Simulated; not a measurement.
# Ba: response to a displaced atom

Aim: deform Ba (atom 1 (Ba) moved by (0.000, 0.000, 0.050) Å) and compute stress, forces and field gradients with LAPW, PAW and all-electron datasets made for the crystal.

Program: an electronic-structure code. Level of theory: DFT LDA, scalar-relativistic. These are calculated values, not measurements.

**1. Starting point**

The structure is orthorhombic, space group Cmcm (No. 63). The conventional cell has a = 7.265 Å, b = 4.909 Å, c = 7.278 Å, α = 90.00°, β = 90.00°, γ = 90.00°. Ba (site symmetry m2m) is surrounded by 8 Ba at 4.36 to 4.42 Å.

As a file:

```cif
data_structure
_symmetry_space_group_name_H-M 'P 1'
_symmetry_Int_Tables_number 1
_cell_length_a 4.3840
_cell_length_b 4.3840
_cell_length_c 7.2781
_cell_angle_alpha 90.000
_cell_angle_beta 90.000
_cell_angle_gamma 68.090
_cell_volume 129.78
loop_
_atom_site_label
_atom_site_type_symbol
_atom_site_fract_x
_atom_site_fract_y
_atom_site_fract_z
_atom_site_occupancy
Ba1 Ba 0.74413 0.25587 0.25000 1
Ba2 Ba 0.25587 0.74413 0.75000 1
```

Atoms are numbered in the order of the input: Ba1, Ba2.

**2. The deformed structure**

Space group Cmcm before, C2/m after.

**3. All-electron LAPW**

input.yaml reads:

```yaml
crystal:
  lattice:
    - [3.632532, -2.454345, 0.0]
    - [3.632532, 2.454345, 0.0]
    - [0.0, 0.0, 7.278134]
  atoms:
    - { symbol: Ba, position: [0.74413, 0.25587, 0.2568698928] }
    - { symbol: Ba, position: [0.25587, 0.74413, 0.75] }
kpoints:
  mp_grid: { grid: [10, 10, 6] }
scf:
  occupations: { method: fermi_dirac, width: 0.05 }
hamiltonian:
  xc: lda
  pseudopotentials: { kind: all_electron, lapw: { basis_error: 0.001 } }
output:
  forces: true
  stress: true
  eigenvalues: true
```

Run with:

```
dft run input.yaml --threads 1 --pin off --max-ram 2048MiB --backend cpu --events-out ev --progress --plain --runs-dir out
```

Output, cut to the lines that bear on the results:

```text
LAPW: plane waves up to 4.448 Å⁻¹, error target 1.0e-3 eV per atom; small_component_spin mean_spin; Ba in spheres of 2.158 Å, 20 of its electrons in bands, Dirac shells []
[...]
Pseudopotentials: kind: all_electron
Pseudopotential: Ba, LAPW, valence charge 20, Koelling and Harmon's equation, gaussian nucleus
Functional definition: SPW92
[...]
Crystal: 2 atoms, lattice volume = 129.776 Å³
Basis set: ecut = 75.3883261763555 eV, 185 PW (Γ), exchange–correlation at level 2
Bands: 24, of which v1, the nominal top of the filled ones, is band 20 counted from 1 (19 counted from 0)
Symmetry: 4 space group operations
Space group: C2/m (ITA 12), of the structure as read, at distance tolerance 5.1e-5 Å
k-points: 172 of 600
[...]
SCF iter   1: F=—  HF=-442404.899236 eV  |F-HF|=—  |Δ(HF+E_count)|=         —  Δρ=2.00e-3  dr2=1.62e-2  ethr=4.20e-5  ⟨swp⟩=5.3  Hψ=30597  notcnv=0
[...]
SCF iter   8: F=-442404.900171 eV  HF=-442404.900171 eV  |F-HF|=5.27e-8  |Δ(HF+E_count)|=   6.37e-8  Δρ=4.63e-6  dr2=5.35e-8  ethr=7.15e-10  ⟨swp⟩=2.1  Hψ=13536  notcnv=0
[...]
SCF converged after 8 iterations
Free energy (F): -442404.900171 eV
[...]
E sigma→0 (E₀):  -442404.889879 eV
Entropy (-TS):   -0.020584 eV (-10.292 meV/atom)
Fermi energy:    7.166239 eV
[...]
--- Forces (eV/Å), atoms counted from 1 ---
  atom   1  Ba     0.00000000    -0.03596377    -0.05079324
  atom   2  Ba     0.00000000     0.03596377     0.05079324
[...]
--- Stress (GPa, compression-positive) ---
       -1.506920       0.000000       0.000000
        0.000000      -1.328422       0.007373
        0.000000       0.007373      -1.530830
  P = ⅓ Tr σ = -1.4554 GPa (-14.554 kbar)
--- Band table (eV; the first three rows and the last of 172) ---
  k-point 0: bands = ["-77.5211", "-77.5211", "-77.5210", "-77.5210", "-77.5209", "-77.5209", "-77.5169", "-77.5169", "-77.5163", "-77.5163", "-21.7909", "-21.7538", "-7.1177", "-6.8147", "-6.6909", "-6.6900", "-6.6881", "-6.6829", "4.4280", "6.2543", "8.0164", "8.2845", "8.7338", "8.9985"]
[...]
```

It took 46 s on 1 thread of Arm Neoverse N1, shared host; peak memory 0.45 GiB.

Read from it: pressure -1.46 GPa; no gap; largest force 0.062 eV/Å.

**4. Frozen-core PAW**

Changes to input.yaml since step 3:

```diff
@@ -14,3 +14,3 @@
   xc: lda
-  pseudopotentials: { kind: all_electron, lapw: { basis_error: 0.001 } }
+  pseudopotentials: { kind: paw }
 output:
@@ -19 +19,6 @@
   eigenvalues: true
+  efg: { contact_densities: true }
+  write_density: true
+  write_potential: true
+  elf: true
+  volumetric_format: npy
```

Run with:

```
dft run input.yaml --threads 1 --pin off --max-ram 2048MiB --backend cpu --events-out ev --progress --plain --runs-dir out
```

Output, cut to the lines that bear on the results:

```text
Ba: output.efg is read without spin–orbit coupling, which moves field gradients at and beside such atoms by some per cent and up to a factor of two; PAW files take it under magnetization.noncollinear and magnetization.spin_orbit
[...]
Pseudopotentials: kind: paw
Pseudopotential: Ba, paw, valence charge 10, recommended cutoff 420 eV (normal)
[... 1 set-up line as earlier in the session ...]
[...]
Crystal: 2 atoms, lattice volume = 129.776 Å³
Basis set: ecut = 420 eV, 2541 PW (Γ)
Bands: 14, of which v1, the nominal top of the filled ones, is band 10 counted from 1 (9 counted from 0)
[... 2 set-up lines as earlier in the session ...]
k-points: 172 of 600
[...]
SCF iter   1: F=—  HF=-11559.055253 eV  |F-HF|=—  |Δ(HF+E_count)|=         —  Δρ=3.08e-3  dr2=6.36e-3  ethr=1.77e-3  ⟨swp⟩=6.8  Hψ=16464  notcnv=0
[...]
--- Forces (eV/Å), atoms counted from 1 ---
  atom   1  Ba     0.00000000    -0.03599607    -0.05083188
  atom   2  Ba     0.00000000     0.03599607     0.05083188
[...]
--- Stress (GPa, compression-positive) ---
       -1.507613       0.000000       0.000000
        0.000000      -1.329159       0.007395
        0.000000       0.007395      -1.531548
  P = ⅓ Tr σ = -1.4561 GPa (-14.561 kbar)
--- PAW observables at the nuclei: V_zz in 10²¹ V/m², potentials from the cell's mean, atoms counted from 1 ---
  atom   1  Ba V_zz =    -0.053373   η = 0.6979   by run symmetry: allowed
            electrostatic potential = -9618.635805 V   contact ρ = 2057548.209335 e/Å³
  atom   2  Ba V_zz =    -0.053373   η = 0.6979   by run symmetry: allowed
            electrostatic potential = -9618.635805 V   contact ρ = 2057548.209335 e/Å³
--- Band table (eV; the first three rows and the last of 172) ---
  k-point 0: bands = ["-23.5826", "-23.5456", "-8.9075", "-8.6047", "-8.4808", "-8.4799", "-8.4781", "-8.4729", "2.6387", "4.4652", "6.2273", "6.4952", "6.9447", "7.2095"]
[...]
```

Run time: 51 s. Hardware: 1 thread of Arm Neoverse N1, shared host; peak memory 0.61 GiB.

Read from it: pressure -1.46 GPa; no gap; largest force 0.062 eV/Å; Vzz Ba1 -0.05 (η = 0.70) (10²¹ V/m²).

The fields are shown in the conventional cell of this run's space group, carried over from its grid by interpolation.

Density in a lattice plane of the grid's cell (edges 4.91 and 7.28 Å, at 0.000 of the third edge), which holds Ba.

Ten even steps from '0' (0.03 e/Å³) to '9' (1.41 e/Å³):
```
0000000000000000
0013332000000000
0258986300000000
1598579510000000
1695149720000000
1598579510000000
0258986300000000
0013332000000000
0000000000000000
0000000000000000
0000000000000000
0000000001244320
0000000013799862
1000000026974795
1000000027941596
1000000015986894
0000000002588752
0000000000123210
0000000000000000
0000000000000000
```
Columns run along the first of these edges and rows up along the second, over one cell in 16 and 20 even steps from the bottom left corner. Atoms in the plane (fractional): Ba at (0.74, 0.26), Ba at (0.26, 0.75).

ELF in the same plane.

Ten even steps from '0' (0.04) to '9' (0.86):
```
0012221000122211
0268886310134320
2799999831134310
5995149962124311
6981007972124212
5995149962124311
2799999831134310
0268886300134320
0012221000111111
0000000000000000
0112221000133210
0013431014789863
3113431148998997
5113421279930499
6212421279700199
5113421169952699
2013431137999996
0023431002578752
0112221000112100
0000000000000000
```
Columns run along the first of these edges and rows up along the second, over one cell in 16 and 20 even steps from the bottom left corner. Atoms in the plane (fractional): Ba at (0.74, 0.26), Ba at (0.26, 0.75).

Both are smooth fields of the valence electrons: close to the nuclei they are not physical.

Maxima of ELF outside the ion cores: 0.51 between the atoms, 2.8 Å from Ba.

**5. Datasets made for this crystal**

Changes to input.yaml since step 4:

```diff
@@ -14,3 +14,3 @@
   xc: lda
-  pseudopotentials: { kind: paw }
+  pseudopotentials: { kind: all_electron, datasets: crystal }
 output:
@@ -20,5 +20 @@
   efg: { contact_densities: true }
-  write_density: true
-  write_potential: true
-  elf: true
-  volumetric_format: npy
```

Run with:

```
dft run input.yaml --threads 1 --pin off --max-ram 2048MiB --backend cpu --events-out ev --progress --plain --runs-dir out
```

Output, cut to the lines that bear on the results:

```text
[...]
band count auto-derived: 15 (N_el = 20.0; filled up to band 10; 14 by the electrons, moments and atoms)
Ba: output.efg is read without spin–orbit coupling, which moves field gradients at and beside such atoms by some per cent and up to a factor of two; PAW files take it under magnetization.noncollinear and magnetization.spin_orbit
[...]
[... 1 set-up line as earlier in the session ...]
Pseudopotential: Ba, paw, valence charge 10, recommended cutoff 220 eV (normal), Koelling and Harmon's equation, gaussian nucleus
[... 1 set-up line as earlier in the session ...]
[...]
Crystal: 2 atoms, lattice volume = 129.776 Å³
Basis set: ecut = 220 eV, 969 PW (Γ)
Bands: 15, of which v1, the nominal top of the filled ones, is band 10 counted from 1 (9 counted from 0)
[... 2 set-up lines as earlier in the session ...]
k-points: 172 of 600
[...]
--- Forces (eV/Å), atoms counted from 1 ---
  atom   1  Ba     0.00000000    -0.03597019    -0.05085504
  atom   2  Ba     0.00000000     0.03597019     0.05085504
[...]
--- Stress (GPa, compression-positive) ---
       -1.508028       0.000000       0.000000
        0.000000      -1.329536       0.007387
        0.000000       0.007387      -1.531954
  P = ⅓ Tr σ = -1.4565 GPa (-14.565 kbar)
--- PAW observables at the nuclei: V_zz in 10²¹ V/m², potentials from the cell's mean, atoms counted from 1 ---
  atom   1  Ba V_zz =    -0.053337   η = 0.6529   by run symmetry: allowed
            electrostatic potential = -9613.689891 V   contact ρ = 2057133.661411 e/Å³
  atom   2  Ba V_zz =    -0.053337   η = 0.6529   by run symmetry: allowed
            electrostatic potential = -9613.689891 V   contact ρ = 2057133.661411 e/Å³
--- Band table (eV; the first three rows and the last of 172) ---
  k-point 0: bands = ["-21.7909", "-21.7539", "-7.1177", "-6.8148", "-6.6909", "-6.6900", "-6.6881", "-6.6829", "4.4279", "6.2543", "8.0162", "8.2845", "8.7336", "8.9984"]
[...]
```

It took 79 s on 1 thread of Arm Neoverse N1, shared host; peak memory 0.85 GiB.

This run gives: pressure -1.46 GPa; no gap; largest force 0.062 eV/Å; Vzz Ba1 -0.05 (η = 0.65) (10²¹ V/m²).

**6. Side by side**

Stress (GPa, compression positive):

```
          method     xx     yy     zz    yz    xz    xy
            LAPW  -1.51  -1.33  -1.53  0.01  0.00  0.00
             PAW  -1.51  -1.33  -1.53  0.01  0.00  0.00
crystal datasets  -1.51  -1.33  -1.53  0.01  0.00  0.00
```

Forces (eV/Å):

```csv
atom,LAPW x,LAPW y,LAPW z,PAW x,PAW y,PAW z,crystal datasets x,crystal datasets y,crystal datasets z
Ba1,0.000,-0.036,-0.051,0.000,-0.036,-0.051,0.000,-0.036,-0.051
Ba2,0.000,0.036,0.051,0.000,0.036,0.051,0.000,0.036,0.051
```

```
          method  pressure (GPa)  largest force (eV/Å)  Vzz Ba1 (10²¹ V/m²)  SCF cycles, all passes  time
            LAPW           -1.46                 0.062                    –                       8  46 s
             PAW           -1.46                 0.062                -0.05                       6  51 s
crystal datasets           -1.46                 0.062                -0.05                       9  79 s
```

**7. Summary of results**

| quantity | value |
| --- | --- |
| pressure | LAPW -1.46, PAW -1.46, crystal datasets -1.46 GPa |
| largest shear or deviatoric stress (LAPW) | 0.13 GPa |
| force on Ba1 along the move | -0.051 eV/Å |

**Reading.** Ba1 feels a force against its move; no run of the undisplaced cell is shown, so any force that was there before is in it. No run of the undeformed cell stands beside it, so the pressure holds what the given cell had before the change. PAW: stress within 0.01 GPa of LAPW, forces within 1 meV/Å. Crystal datasets: stress within 0.01 GPa of LAPW, forces within 1 meV/Å. Spin-orbit coupling is left out, though the cell holds Ba; in elements this heavy it can shift bands and gaps by tenths of an eV.
